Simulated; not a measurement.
# Nb3Cr: which structure is lowest, part 3 of 4

2 trial structures of Nb3Cr are relaxed, then compared.

DFT PBE, scalar-relativistic, plane waves, PAW.

**6. A loose first relaxation (candidate B)**

Contents of input.yaml:

```yaml
crystal:
  lattice:
    - [4.2180203848, 0.0, 0.0]
    - [0.0, 4.2180203848, 0.0]
    - [0.0, 0.0, 4.2180203848]
  atoms:
    - { symbol: Nb, position: [0.5, 0.0, 0.0] }
    - { symbol: Nb, position: [0.0, 0.5, 0.0] }
    - { symbol: Nb, position: [0.0, 0.0, 0.5] }
    - { symbol: Cr, position: [0.0, 0.0, 0.0] }
basis:
  ecutwfc: 420
kpoints:
  mp_grid: { grid: [4, 4, 4] }
hamiltonian:
  xc: pbe
scf:
  occupations: { method: gaussian, width: 0.1 }
  lower_state_search: "off"
output:
  forces: true
  stress: true
  eigenvalues: true
relax:
  adjacent_minimum: "off"
  f_tol: 0.04
  max_steps: 70
  cell: { stress_tol: 0.4 }
```

Command:

```sh
> dft run input.yaml --threads 1 --pin off --max-ram 2560MiB --backend cpu --events-out ev --progress --plain --runs-dir out
```

Log:

```text
Warning: RAYON_NUM_THREADS=1 ignored (pool sized by the plan → 1); use --threads N
Engine: dft, x86_64-unknown-linux-gnu
Pseudopotentials: kind: paw
Pseudopotential: Nb, paw, valence charge 13, recommended cutoff 420 eV (normal), Nb.paw
Pseudopotential: Cr, paw, valence charge 14, recommended cutoff 420 eV (normal), Cr.paw
Functional definition: PBE
  parameter kappa = 0.804
  parameter beta = 0.06672455060314922
  exchange = pbe_x(kappa = kappa, mu = beta*pi^2/3)
  correlation = pbe_c(beta = beta)
Crystal: 4 atoms, lattice volume = 75.046 Å³
Basis set: ecut = 420 eV, 1419 PW (Γ), exchange–correlation on 60×60×60 points (8 copies of the dense FFT grid, shifted against one another)
Bands: 32, of which v1, the nominal top of the filled ones, is band 27 counted from 1 (26 counted from 0)
Symmetry: 48 space group operations
Space group: Pm-3m (ITA 221), of the structure as read, at distance tolerance 4.2e-5 Å
k-points: 10 of 64
Non-local potential: Nb, projectors of the file, l = 0: 3, l = 1: 2, l = 2: 2, l = 3: 1
Non-local potential: Cr, projectors of the file, l = 0: 3, l = 1: 2, l = 2: 3, l = 3: 1
PAW form: soft (Blöchl's): semilocal exchange-correlation on the pseudo side does not see the compensation charge
PAW one-centre angular grid: Nb, 590 points (default); XC on 64 Gauss nodes
PAW one-centre angular grid: Cr, 590 points (default); XC on 64 Gauss nodes
Initial density: superposition of atomic densities (neutral atoms: chi_scale 0, normalization atom), corrected by the library's trained network
Initial wavefunctions: pseudopotential atomic-orbital guess
Functional: x = pbe(κ = 0.804, μ = 0.2195149727645171), c = pbe(β = 0.06672455060314922)
SCF iter   1: F=—  HF=-17025.705380 eV  |F-HF|=—  |Δ(HF+E_count)|=         —  Δρ=4.43e-2  dr2=2.16e0  ethr=1.77e-3  ⟨swp⟩=4.8  Hψ=1146  notcnv=0
preconditioner: auto → Kerker (q_TF=auto, 2.575 Å⁻¹)  [metal: Δε(μ)=0.091 eV  Ē_g=3.986 eV  σ=0.100 eV  W_gap=0.44  n_scr=18 (ndim 8)  ℏωp=19.6 eV  f_vac=0.010  D(μ)=3.34/eV (n_scr^D=26)]
SCF iter   2: F=—  HF=-17025.476532 eV  |F-HF|=—  |Δ(HF+E_count)|=   2.29e-1  Δρ=1.36e-2  dr2=1.39e-1  ethr=1.77e-3  ⟨swp⟩=2.0  Hψ=516  notcnv=0  defer=4
SCF iter   3: F=—  HF=-17025.435855 eV  |F-HF|=—  |Δ(HF+E_count)|=   4.07e-2  Δρ=6.61e-3  dr2=4.42e-2  ethr=2.63e-4  ⟨swp⟩=2.4  Hψ=468  notcnv=0  defer=4
SCF iter   4: F=—  HF=-17025.423350 eV  |F-HF|=—  |Δ(HF+E_count)|=   1.25e-2  Δρ=2.34e-3  dr2=4.14e-3  ethr=8.33e-5  ⟨swp⟩=2.2  Hψ=465  notcnv=0  defer=4
SCF iter   5: F=—  HF=-17025.422922 eV  |F-HF|=—  |Δ(HF+E_count)|=   4.28e-4  Δρ=1.57e-3  dr2=2.42e-3  ethr=7.81e-6  ⟨swp⟩=2.0  Hψ=399  notcnv=0  defer=4
SCF iter   6: F=—  HF=-17025.422758 eV  |F-HF|=—  |Δ(HF+E_count)|=   1.64e-4  Δρ=1.72e-4  dr2=2.52e-5  ethr=4.56e-6  ⟨swp⟩=2.0  Hψ=370  notcnv=0  defer=4
SCF iter   7: F=—  HF=-17025.422714 eV  |F-HF|=—  |Δ(HF+E_count)|=   4.45e-5  Δρ=1.68e-4  dr2=2.49e-5  ethr=4.76e-8  ⟨swp⟩=2.0  Hψ=423  notcnv=0  defer=8
SCF iter   8: F=—  HF=-17025.422713 eV  |F-HF|=—  |Δ(HF+E_count)|=   1.44e-6  Δρ=8.38e-5  dr2=6.07e-6  ethr=4.70e-8  ⟨swp⟩=1.1  Hψ=313  notcnv=0  defer=8
SCF iter   9: F=—  HF=-17025.422712 eV  |F-HF|=—  |Δ(HF+E_count)|=   5.10e-7  Δρ=1.30e-5  dr2=1.56e-7  ethr=1.15e-8  ⟨swp⟩=1.8  Hψ=349  notcnv=0  defer=8
SCF iter  10: F=-17025.422712 eV  HF=-17025.422712 eV  |F-HF|=5.08e-9  |Δ(HF+E_count)|=   1.26e-8  Δρ=2.83e-6  dr2=7.69e-9  ethr=1.89e-10  ⟨swp⟩=8.4  Hψ=1195  notcnv=0
SCF 1 converged in 10 iterations: F = -17025.422712 eV  dr2 = 7.69e-9
relax step   1: F+E_penalty+E_count = -17025.42271197 eV  Δ(F+E_penalty+E_count) = +0.000e0 eV  max|allowed force component| = 1.078e-29 eV/Å  Δτ_max = 0.0000 Å  P = +40.672 GPa  Ω = 75.046 Å³  (10 SCF iters, dr2 threshold 1.00e-7 eV, accepted)
Crystal: 4 atoms, lattice volume = 86.565 Å³
Basis set: ecut = 420 eV, 1743 PW (Γ), exchange–correlation on 60×60×60 points (8 copies of the dense FFT grid, shifted against one another)
Initial density: handed on by an earlier stage of this run
Initial wavefunctions: those handed on with the density
SCF iter   1: F=—  HF=-17027.448781 eV  |F-HF|=—  |Δ(HF+E_count)|=         —  Δρ=4.48e-2  dr2=2.48e0  ethr=3.10e-3  ⟨swp⟩=7.4  Hψ=1231  notcnv=0
preconditioner: auto → LDOS  [metal: Δε(μ)=0.018 eV  Ē_g=3.430 eV  σ=0.100 eV  W_gap=0.10  n_scr=26 (ndim 8)  ℏωp=18.3 eV  f_vac=0.034  D(μ)=5.53/eV (n_scr^D=56)  β→1.0]
SCF iter   2: F=—  HF=-17028.322870 eV  |F-HF|=—  |Δ(HF+E_count)|=   8.74e-1  Δρ=1.16e-1  dr2=1.37e1  ethr=3.10e-3  ⟨swp⟩=3.0  Hψ=752  notcnv=0  defer=6  recentre
SCF iter   3: F=—  HF=-17027.282104 eV  |F-HF|=—  |Δ(HF+E_count)|=    1.04e0  Δρ=1.71e-2  dr2=3.47e-1  ethr=3.10e-3  ⟨swp⟩=2.8  Hψ=696  notcnv=0  defer=2
SCF iter   4: F=—  HF=-17027.262276 eV  |F-HF|=—  |Δ(HF+E_count)|=   1.98e-2  Δρ=3.63e-3  dr2=1.57e-2  ethr=6.54e-4  ⟨swp⟩=2.0  Hψ=440  notcnv=0  defer=1
SCF iter   5: F=—  HF=-17027.261782 eV  |F-HF|=—  |Δ(HF+E_count)|=   4.94e-4  Δρ=4.78e-4  dr2=3.24e-4  ethr=2.97e-5  ⟨swp⟩=2.0  Hψ=352  notcnv=0  defer=1
SCF iter   6: F=—  HF=-17027.261841 eV  |F-HF|=—  |Δ(HF+E_count)|=   5.88e-5  Δρ=3.16e-4  dr2=1.38e-4  ethr=6.12e-7  ⟨swp⟩=2.0  Hψ=408  notcnv=0  defer=2
SCF iter   7: F=—  HF=-17027.261836 eV  |F-HF|=—  |Δ(HF+E_count)|=   4.89e-6  Δρ=1.17e-4  dr2=1.93e-5  ethr=2.60e-7  ⟨swp⟩=1.2  Hψ=327  notcnv=0  defer=2
SCF iter   8: F=—  HF=-17027.261835 eV  |F-HF|=—  |Δ(HF+E_count)|=   3.60e-7  Δρ=7.68e-5  dr2=7.16e-6  ethr=3.65e-8  ⟨swp⟩=2.0  Hψ=398  notcnv=0  defer=2
SCF iter   9: F=—  HF=-17027.261835 eV  |F-HF|=—  |Δ(HF+E_count)|=   3.26e-7  Δρ=3.42e-5  dr2=1.45e-6  ethr=1.35e-8  ⟨swp⟩=1.2  Hψ=318  notcnv=0  defer=2
SCF iter  10: F=-17027.261835 eV  HF=-17027.261835 eV  |F-HF|=1.14e-7  |Δ(HF+E_count)|=   8.26e-8  Δρ=9.78e-6  dr2=1.23e-7  ethr=7.55e-10  ⟨swp⟩=5.8  Hψ=953  notcnv=0
SCF 2 converged in 10 iterations: F = -17027.261835 eV  dr2 = 1.23e-7
relax step   2: F+E_penalty+E_count = -17027.26183496 eV  Δ(F+E_penalty+E_count) = -1.839e0 eV  max|allowed force component| = 4.996e-30 eV/Å  Δτ_max = 0.0000 Å  P = +13.895 GPa  Ω = 86.565 Å³  energy of the carried Pulay correction = -3.534e-3 eV  (10 SCF iters, dr2 threshold 4.00e-7 eV, accepted)
Crystal: 4 atoms, lattice volume = 94.037 Å³
Basis set: ecut = 420 eV, 1839 PW (Γ), exchange–correlation on 60×60×60 points (8 copies of the dense FFT grid, shifted against one another)
iter 1 solved again at ethr=1.18e-3 eV; its pass at ethr=3.10e-3 eV (dr2=6.27e-1 eV) is discarded
SCF iter   1: F=—  HF=-17027.709448 eV  |F-HF|=—  |Δ(HF+E_count)|=         —  Δρ=2.18e-2  dr2=6.33e-1  ethr=1.18e-3  ⟨swp⟩=1.1  Hψ=1574  notcnv=0
preconditioner: auto → LDOS  [metal: Δε(μ)=0.014 eV  Ē_g=3.133 eV  σ=0.100 eV  W_gap=0.08  n_scr=26 (ndim 8)  ℏωp=17.5 eV  f_vac=0.040  D(μ)=8.63/eV (n_scr^D=92)  β→1.0]
SCF iter   2: F=—  HF=-17027.686204 eV  |F-HF|=—  |Δ(HF+E_count)|=   2.32e-2  Δρ=1.32e-2  dr2=1.37e-1  ethr=1.18e-3  ⟨swp⟩=2.0  Hψ=460  notcnv=0
SCF iter   3: F=—  HF=-17027.676559 eV  |F-HF|=—  |Δ(HF+E_count)|=   9.65e-3  Δρ=5.68e-3  dr2=3.93e-2  ethr=2.59e-4  ⟨swp⟩=2.0  Hψ=464  notcnv=0
SCF iter   4: F=—  HF=-17027.675101 eV  |F-HF|=—  |Δ(HF+E_count)|=   1.46e-3  Δρ=1.55e-3  dr2=2.78e-3  ethr=7.42e-5  ⟨swp⟩=1.1  Hψ=337  notcnv=0
SCF iter   5: F=—  HF=-17027.675028 eV  |F-HF|=—  |Δ(HF+E_count)|=   7.34e-5  Δρ=1.37e-4  dr2=1.29e-5  ethr=5.25e-6  ⟨swp⟩=1.7  Hψ=350  notcnv=0
SCF iter   6: F=—  HF=-17027.675164 eV  |F-HF|=—  |Δ(HF+E_count)|=   1.36e-4  Δρ=3.58e-5  dr2=9.42e-7  ethr=2.43e-8  ⟨swp⟩=2.1  Hψ=426  notcnv=0
SCF iter   7: F=-17027.675165 eV  HF=-17027.675165 eV  |F-HF|=1.62e-9  |Δ(HF+E_count)|=   3.24e-7  Δρ=7.17e-6  dr2=6.16e-8  ethr=7.55e-10  ⟨swp⟩=8.4  Hψ=1220  notcnv=0
SCF 3 converged in 7 iterations: F = -17027.675165 eV  dr2 = 6.16e-8
relax step   3: F+E_penalty+E_count = -17027.67516473 eV  Δ(F+E_penalty+E_count) = -4.133e-1 eV  max|allowed force component| = 7.001e-30 eV/Å  Δτ_max = 0.0000 Å  P = +4.283 GPa  Ω = 94.037 Å³  energy of the carried Pulay correction = -5.571e-3 eV  (7 SCF iters, dr2 threshold 4.00e-7 eV, accepted)
Crystal: 4 atoms, lattice volume = 97.795 Å³
Basis set: ecut = 420 eV, 1935 PW (Γ), exchange–correlation on 60×60×60 points (8 copies of the dense FFT grid, shifted against one another)
iter 1 solved again at ethr=3.45e-4 eV; its pass at ethr=3.10e-3 eV (dr2=1.83e-1 eV) is discarded
SCF iter   1: F=—  HF=-17027.733054 eV  |F-HF|=—  |Δ(HF+E_count)|=         —  Δρ=1.11e-2  dr2=1.83e-1  ethr=3.45e-4  ⟨swp⟩=1.1  Hψ=1533  notcnv=0
preconditioner: auto → LDOS  [metal: Δε(μ)=0.031 eV  Ē_g=2.996 eV  σ=0.100 eV  W_gap=0.17  n_scr=26 (ndim 8)  ℏωp=17.2 eV  f_vac=0.044  D(μ)=7.79/eV (n_scr^D=80)  β→1.0]
SCF iter   2: F=—  HF=-17027.726072 eV  |F-HF|=—  |Δ(HF+E_count)|=   6.98e-3  Δρ=6.64e-3  dr2=4.28e-2  ethr=3.45e-4  ⟨swp⟩=2.0  Hψ=439  notcnv=0
SCF iter   3: F=—  HF=-17027.724435 eV  |F-HF|=—  |Δ(HF+E_count)|=   1.64e-3  Δρ=2.67e-3  dr2=8.21e-3  ethr=8.08e-5  ⟨swp⟩=2.0  Hψ=420  notcnv=0
SCF iter   4: F=—  HF=-17027.724063 eV  |F-HF|=—  |Δ(HF+E_count)|=   3.71e-4  Δρ=5.86e-4  dr2=4.03e-4  ethr=1.55e-5  ⟨swp⟩=1.4  Hψ=344  notcnv=0
SCF iter   5: F=—  HF=-17027.724056 eV  |F-HF|=—  |Δ(HF+E_count)|=   7.05e-6  Δρ=5.41e-5  dr2=2.70e-6  ethr=7.61e-7  ⟨swp⟩=1.6  Hψ=353  notcnv=0
SCF iter   6: F=—  HF=-17027.724156 eV  |F-HF|=—  |Δ(HF+E_count)|=   1.00e-4  Δρ=2.66e-5  dr2=8.93e-7  ethr=7.55e-10  ⟨swp⟩=7.3  Hψ=1379  notcnv=0
SCF iter   7: F=-17027.724156 eV  HF=-17027.724156 eV  |F-HF|=4.86e-8  |Δ(HF+E_count)|=   5.56e-8  Δρ=9.36e-6  dr2=8.36e-8  ethr=7.55e-10  ⟨swp⟩=3.5  Hψ=829  notcnv=0
SCF 4 converged in 7 iterations: F = -17027.724156 eV  dr2 = 8.36e-8
relax step   4: F+E_penalty+E_count = -17027.72415635 eV  Δ(F+E_penalty+E_count) = -4.899e-2 eV  max|allowed force component| = 5.128e-30 eV/Å  Δτ_max = 0.0000 Å  P = +0.056 GPa  Ω = 97.795 Å³  energy of the carried Pulay correction = -6.530e-3 eV  (7 SCF iters, dr2 threshold 4.00e-7 eV, accepted)
Basis set: ecut = 420 eV, 1935 PW (Γ), exchange–correlation on 64×64×64 points (8 copies of the dense FFT grid, shifted against one another)
Initial wavefunctions: pseudopotential atomic-orbital guess (no wavefunctions were taken with the density)
iter 1 solved again at ethr=3.07e-7 eV; its pass at ethr=3.10e-3 eV (dr2=1.63e-4 eV) is discarded
SCF iter   1: F=—  HF=-17027.744036 eV  |F-HF|=—  |Δ(HF+E_count)|=         —  Δρ=7.07e-4  dr2=2.28e-4  ethr=3.07e-7  ⟨swp⟩=3.9  Hψ=2061  notcnv=0
preconditioner: auto → LDOS  [metal: Δε(μ)=0.018 eV  Ē_g=3.008 eV  σ=0.100 eV  W_gap=0.10  n_scr=26 (ndim 8)  ℏωp=17.2 eV  f_vac=0.041  D(μ)=7.58/eV (n_scr^D=80)  β→1.0]
SCF iter   2: F=—  HF=-17027.745752 eV  |F-HF|=—  |Δ(HF+E_count)|=   1.72e-3  Δρ=3.65e-3  dr2=1.72e-2  ethr=3.07e-7  ⟨swp⟩=2.2  Hψ=594  notcnv=0  recentre
SCF iter   3: F=—  HF=-17027.744747 eV  |F-HF|=—  |Δ(HF+E_count)|=   1.01e-3  Δρ=1.19e-3  dr2=1.76e-3  ethr=3.07e-7  ⟨swp⟩=2.0  Hψ=587  notcnv=0
SCF iter   4: F=—  HF=-17027.744833 eV  |F-HF|=—  |Δ(HF+E_count)|=   8.61e-5  Δρ=5.46e-4  dr2=3.56e-4  ethr=3.07e-7  ⟨swp⟩=2.0  Hψ=388  notcnv=0
SCF iter   5: F=—  HF=-17027.744815 eV  |F-HF|=—  |Δ(HF+E_count)|=   1.75e-5  Δρ=4.91e-5  dr2=2.92e-6  ethr=3.07e-7  ⟨swp⟩=2.0  Hψ=381  notcnv=0
SCF iter   6: F=—  HF=-17027.744890 eV  |F-HF|=—  |Δ(HF+E_count)|=   7.48e-5  Δρ=5.94e-6  dr2=4.51e-8  ethr=5.52e-9  ⟨swp⟩=1.4  Hψ=336  notcnv=0
SCF iter   7: F=—  HF=-17027.744890 eV  |F-HF|=—  |Δ(HF+E_count)|=   4.10e-9  Δρ=1.92e-6  dr2=3.29e-9  ethr=8.51e-11  ⟨swp⟩=2.0  Hψ=415  notcnv=0
SCF iter   8: F=-17027.744890 eV  HF=-17027.744890 eV  |F-HF|=8.73e-11  |Δ(HF+E_count)|=  6.40e-10  Δρ=3.21e-7  dr2=1.14e-10  ethr=4.83e-12  ⟨swp⟩=4.0  Hψ=981  notcnv=0
SCF 5 converged in 8 iterations: F = -17027.744890 eV  dr2 = 1.14e-10
relax step   5: F+E_penalty+E_count = -17027.74489027 eV  Δ(F+E_penalty+E_count) = -2.073e-2 eV  max|allowed force component| = 2.909e-30 eV/Å  Δτ_max = 0.0000 Å  P = +0.461 GPa  Ω = 97.795 Å³  stress off target by 4.61e-1 GPa  SCF on the basis re-selected at this cell (its energy is not comparable with the rows above)  (8 SCF iters)
basis re-selected at this cell: Δ(F+E_penalty+E_count) = -2.073e-2 eV, ΔP = +0.406 GPa vs the last step (what re-selecting the basis moved, of the pressure what is left beyond the Pulay correction that the steps carried, after the strain that the cell walked since its last selection, with what the two solves' SCF thresholds leave and, on support functions, any second-order correction that the steps lacked; it is no measure of the basis error at this ecutwfc). The dense FFT grid was sized anew with the basis: this SCF ran on 32×32×32 points, the steps before it on 30×30×30, so part of this shift can come from that change (see relax.cell in the input reference). This SCF's stress stands 4.61e-1 GPa from its target on what of the cell is left free (relax.cell.stress_tol is 4.00e-1 GPa) and its largest allowed force component is 2.91e-30 eV/Å (relax.f_tol is 4.00e-2 eV/Å): not within both, so this SCF does not close the relaxation
Crystal: 4 atoms, lattice volume = 98.222 Å³
iter 1 solved again at ethr=4.39e-6 eV; its pass at ethr=3.10e-3 eV (dr2=2.33e-3 eV) is discarded
SCF iter   1: F=—  HF=-17027.745484 eV  |F-HF|=—  |Δ(HF+E_count)|=         —  Δρ=1.20e-3  dr2=2.18e-3  ethr=4.39e-6  ⟨swp⟩=1.1  Hψ=1213  notcnv=0
preconditioner: auto → LDOS  [metal: Δε(μ)=0.017 eV  Ē_g=2.992 eV  σ=0.100 eV  W_gap=0.10  n_scr=26 (ndim 8)  ℏωp=17.2 eV  f_vac=0.041  D(μ)=7.65/eV (n_scr^D=80)  β→1.0]
SCF iter   2: F=—  HF=-17027.745402 eV  |F-HF|=—  |Δ(HF+E_count)|=   8.21e-5  Δρ=5.74e-4  dr2=3.12e-4  ethr=4.11e-6  ⟨swp⟩=2.0  Hψ=380  notcnv=0
SCF iter   3: F=—  HF=-17027.745481 eV  |F-HF|=—  |Δ(HF+E_count)|=   7.96e-5  Δρ=3.26e-4  dr2=1.38e-4  ethr=5.89e-7  ⟨swp⟩=2.0  Hψ=394  notcnv=0
SCF iter   4: F=—  HF=-17027.745475 eV  |F-HF|=—  |Δ(HF+E_count)|=   6.55e-6  Δρ=6.19e-5  dr2=5.04e-6  ethr=2.60e-7  ⟨swp⟩=1.4  Hψ=327  notcnv=0
SCF iter   5: F=-17027.745475 eV  HF=-17027.745475 eV  |F-HF|=3.09e-9  |Δ(HF+E_count)|=   2.18e-7  Δρ=6.88e-6  dr2=2.91e-8  ethr=7.55e-10  ⟨swp⟩=3.2  Hψ=1089  notcnv=0
SCF 6 converged in 5 iterations: F = -17027.745475 eV  dr2 = 2.91e-8
relax step   6: F+E_penalty+E_count = -17027.74547465 eV  Δ(F+E_penalty+E_count) = -5.844e-4 eV  max|allowed force component| = 3.932e-30 eV/Å  Δτ_max = 0.0000 Å  P = +0.039 GPa  Ω = 98.222 Å³  energy of the carried Pulay correction = -8.150e-5 eV  (5 SCF iters, dr2 threshold 4.00e-7 eV, accepted)
iter 1 solved again at ethr=1.46e-7 eV; its pass at ethr=3.10e-3 eV (dr2=7.73e-5 eV) is discarded
SCF iter   1: F=—  HF=-17027.745504 eV  |F-HF|=—  |Δ(HF+E_count)|=         —  Δρ=9.41e-6  dr2=3.29e-8  ethr=1.46e-7  ⟨swp⟩=4.1  Hψ=2106  notcnv=0
eigensolver tolerance schedule: the retry pair's looser diagonalisation over-reported the residual by 2350.33 of it (diagonalisation noise at 0.12 of the residual, at the tolerance the schedule requests for it); recorded, not acted on — ethr = c·dr2/N_el stays at c = 1.0e-1
preconditioner: auto → LDOS  [metal: Δε(μ)=0.016 eV  Ē_g=2.993 eV  σ=0.100 eV  W_gap=0.09  n_scr=26 (ndim 8)  ℏωp=17.2 eV  f_vac=0.041  D(μ)=7.62/eV (n_scr^D=80)  β→1.0]
SCF iter   2: F=—  HF=-17027.745577 eV  |F-HF|=—  |Δ(HF+E_count)|=   7.36e-5  Δρ=5.30e-6  dr2=3.41e-8  ethr=6.20e-11  ⟨swp⟩=2.7  Hψ=617  notcnv=0
SCF iter   3: F=—  HF=-17027.745577 eV  |F-HF|=—  |Δ(HF+E_count)|=  5.60e-10  Δρ=3.51e-6  dr2=1.34e-8  ethr=6.20e-11  ⟨swp⟩=2.0  Hψ=390  notcnv=0
SCF iter   4: F=-17027.745577 eV  HF=-17027.745577 eV  |F-HF|=4.73e-11  |Δ(HF+E_count)|=  1.09e-11  Δρ=4.32e-7  dr2=9.95e-11  ethr=4.83e-12  ⟨swp⟩=3.4  Hψ=1125  notcnv=0
SCF 7 converged in 4 iterations: F = -17027.745577 eV  dr2 = 9.95e-11
relax step   7: F+E_penalty+E_count = -17027.74557728 eV  Δ(F+E_penalty+E_count) = -1.026e-4 eV  max|allowed force component| = 1.189e-29 eV/Å  Δτ_max = 0.0000 Å  P = +0.038 GPa  Ω = 98.222 Å³  stress off target by 3.80e-2 GPa  SCF on the basis re-selected at this cell (its energy is not comparable with the rows above)  (4 SCF iters)
basis re-selected at this cell: Δ(F+E_penalty+E_count) = -1.026e-4 eV, ΔP = -0.001 GPa vs the last step (what re-selecting the basis moved, of the pressure what is left beyond the Pulay correction that the steps carried, after the strain that the cell walked since its last selection, with what the two solves' SCF thresholds leave and, on support functions, any second-order correction that the steps lacked; it is no measure of the basis error at this ecutwfc). This SCF's stress stands 3.80e-2 GPa from its target on what of the cell is left free (relax.cell.stress_tol is 4.00e-1 GPa) and its largest allowed force component is 1.19e-29 eV/Å (relax.f_tol is 4.00e-2 eV/Å): within both
SCF converged after 4 iterations
Free energy (F): -17027.745577 eV
Harris-Foulkes:  -17027.745577 eV  (|F-HF|=4.73e-11)
Internal energy: -17027.707501 eV  (E = F + TS)
E sigma→0 (E₀):  -17027.726539 eV
Entropy (-TS):   -0.038076 eV (-9.519 meV/atom)
Fermi energy:    10.879630 eV
--- Per-component energies (eV) ---
  E_band       = -749.289117
  E_kinetic    = 1525.391497
  E_local      = -6103.436831  (includes V_loc(G=0)·N_el)
  E_nonlocal   = 449.157832
  E_hartree    = 2381.460921
  E_xc         = -660.343873
  E_vxc        = -809.084417  (∫ρ·V_xc dr)
  E_paw        = -10422.221714  (= ΣΔE_a)
  E_vpaw       = -574.239263  (= ΣTr[D̂ρ^β])
  E_aug_tail   = 0.000395  (compensation charges beyond the density's cutoff)
  E_ewald      = -4197.715728
  E_smearing   = -0.038076  (= −TS)
  E_closure    = 0.000000  (closes the sum)
  Σ components = -17027.745577   (vs F -17027.745577, Δ=0.00e0)
--- Forces (eV/Å), atoms counted from 1 ---
  atom   1  Nb    -0.00000000     0.00000000    -0.00000000
  atom   2  Nb    -0.00000000    -0.00000000     0.00000000
  atom   3  Nb    -0.00000000     0.00000000     0.00000000
  atom   4  Cr     0.00000000     0.00000000     0.00000000
  max |Σ_I F_I| component: 1.55e-29 eV/Å
--- Stress (GPa, compression-positive) ---
        0.038007       0.000000      -0.000000
        0.000000       0.038007      -0.000000
       -0.000000      -0.000000       0.038007
  P = ⅓ Tr σ = 0.0380 GPa (0.380 kbar)
--- Band table (eV; the first three rows and the last of 10) ---
  k-point 0: bands = ["-60.1908", "-44.0976", "-44.0466", "-44.0466", "-31.7707", "-31.7707", "-31.7707", "-20.2501", "-20.2501", "-20.2501", "-20.0719", "-20.0719", "-20.0719", "-19.9651", "-19.9651", "-19.9651", "5.7582", "6.9501", "6.9501", "6.9501", "7.8989", "7.8989", "8.4644", "9.5917", "9.5917", "12.2589", "12.2589", "12.2589", "13.6319", "13.6319", "13.6319", "14.1458"]
  k-point 1: bands = ["-60.1905", "-44.0936", "-44.0583", "-44.0466", "-31.7702", "-31.7702", "-31.7242", "-20.2665", "-20.2280", "-20.2280", "-20.0821", "-20.0821", "-20.0740", "-20.0526", "-19.9809", "-19.9809", "6.2364", "7.0058", "7.3910", "7.3910", "7.9339", "8.2725", "8.9912", "9.5864", "10.0280", "11.6745", "11.6745", "12.0687", "12.2446", "12.2446", "12.3172", "13.5099"]
  k-point 2: bands = ["-60.1901", "-44.0806", "-44.0789", "-44.0465", "-31.7698", "-31.7698", "-31.6773", "-20.2977", "-20.1969", "-20.1969", "-20.1249", "-20.1026", "-20.1026", "-20.0761", "-19.9956", "-19.9956", "6.7411", "7.0642", "7.9638", "8.0764", "8.0764", "8.8838", "9.1352", "10.4534", "10.4534", "10.5099", "10.7559", "11.1812", "11.8818", "12.0036", "12.0036", "12.5521"]
  k-point 9: bands = ["-60.1888", "-44.0786", "-44.0786", "-44.0786", "-31.6759", "-31.6759", "-31.6759", "-20.5374", "-20.2518", "-20.2518", "-20.2518", "-20.1738", "-20.1738", "-19.9572", "-19.9572", "-19.9572", "8.2092", "8.2092", "8.2092", "9.1708", "9.8155", "9.8155", "9.8155", "10.7568", "10.7568", "10.7568", "11.0700", "11.0700", "11.7110", "11.8708", "11.8708", "11.8708"]
--- Relaxed structure (5 steps of the walk, 5 accepted, 2 SCFs on fresh bases) ---
  F+E_penalty+E_count = -17027.74557728 eV   max|allowed force component| = 1.189e-29 eV/Å   (the final SCF, on the basis selected at the relaxed cell)
  cell:  # Å, volume = 98.2222 Å³
    - [4.613918780081955, -7.42285499399247e-34, -1.0271626370065257e-33]
    - [-5.496925049605236e-34, 4.613918780081955, 0.0]
    - [-1.79753461476142e-33, 0.0, 4.613918780081955]
  atoms:
    - { symbol: Nb, position: [0.5, 8.7692532352485e-37, 2.378102572276415e-37] }
    - { symbol: Nb, position: [4.87511027318706e-36, 0.5, 2.378102572302488e-37] }
    - { symbol: Nb, position: [4.875110273173012e-36, -3.1658490493366063e-36, 0.5] }
    - { symbol: Cr, position: [-5.945256430554534e-37, 1.4119984022849601e-36, 7.134307716816622e-37] }
```

It took 7.4 s on 1 thread of Intel Xeon 6975P-C (Granite Rapids), shared host; peak memory 0.43 GiB.

Step by step:

| step | energy from step 1 (eV/cell) | largest force component (eV/Å) | pressure (GPa) | volume (Å³) |
| --- | --- | --- | --- | --- |
| 1 | 0.0000 | 0.0000 | 40.67 | 75.05 |
| 2 | -1.8391 | 0.0000 | 13.90 | 86.56 |
| 3 | -2.2525 | 0.0000 | 4.28 | 94.04 |
| 4 | -2.3014 | 0.0000 | 0.06 | 97.79 |
| 5 | -2.3222 | 0.0000 | 0.46 | 97.79 |
| 6 | -2.3228 | 0.0000 | 0.04 | 98.22 |
| 7 | -2.3229 | 0.0000 | 0.04 | 98.22 |

Step 1 is the start. Steps 5, 7 each repeat the geometry before them on a plane-wave basis chosen anew, so the energy can jump there without any move.

|  | before | after | change |
| --- | --- | --- | --- |
| a (Å) | 4.218 | 4.614 | +9.4 % |
| b (Å) | 4.218 | 4.614 | +9.4 % |
| c (Å) | 4.218 | 4.614 | +9.4 % |
| volume (Å³/atom) | 18.76 | 24.56 | +30.9 % |
| shortest distance (Å) | 2.109 | 2.307 | +9.4 % |
| space group (0.01 Å) | Pm-3m | Pm-3m | same |

The run keeps the 48 symmetry operations of the start, so it could not have lowered the symmetry.

[end of part 3 of 4]
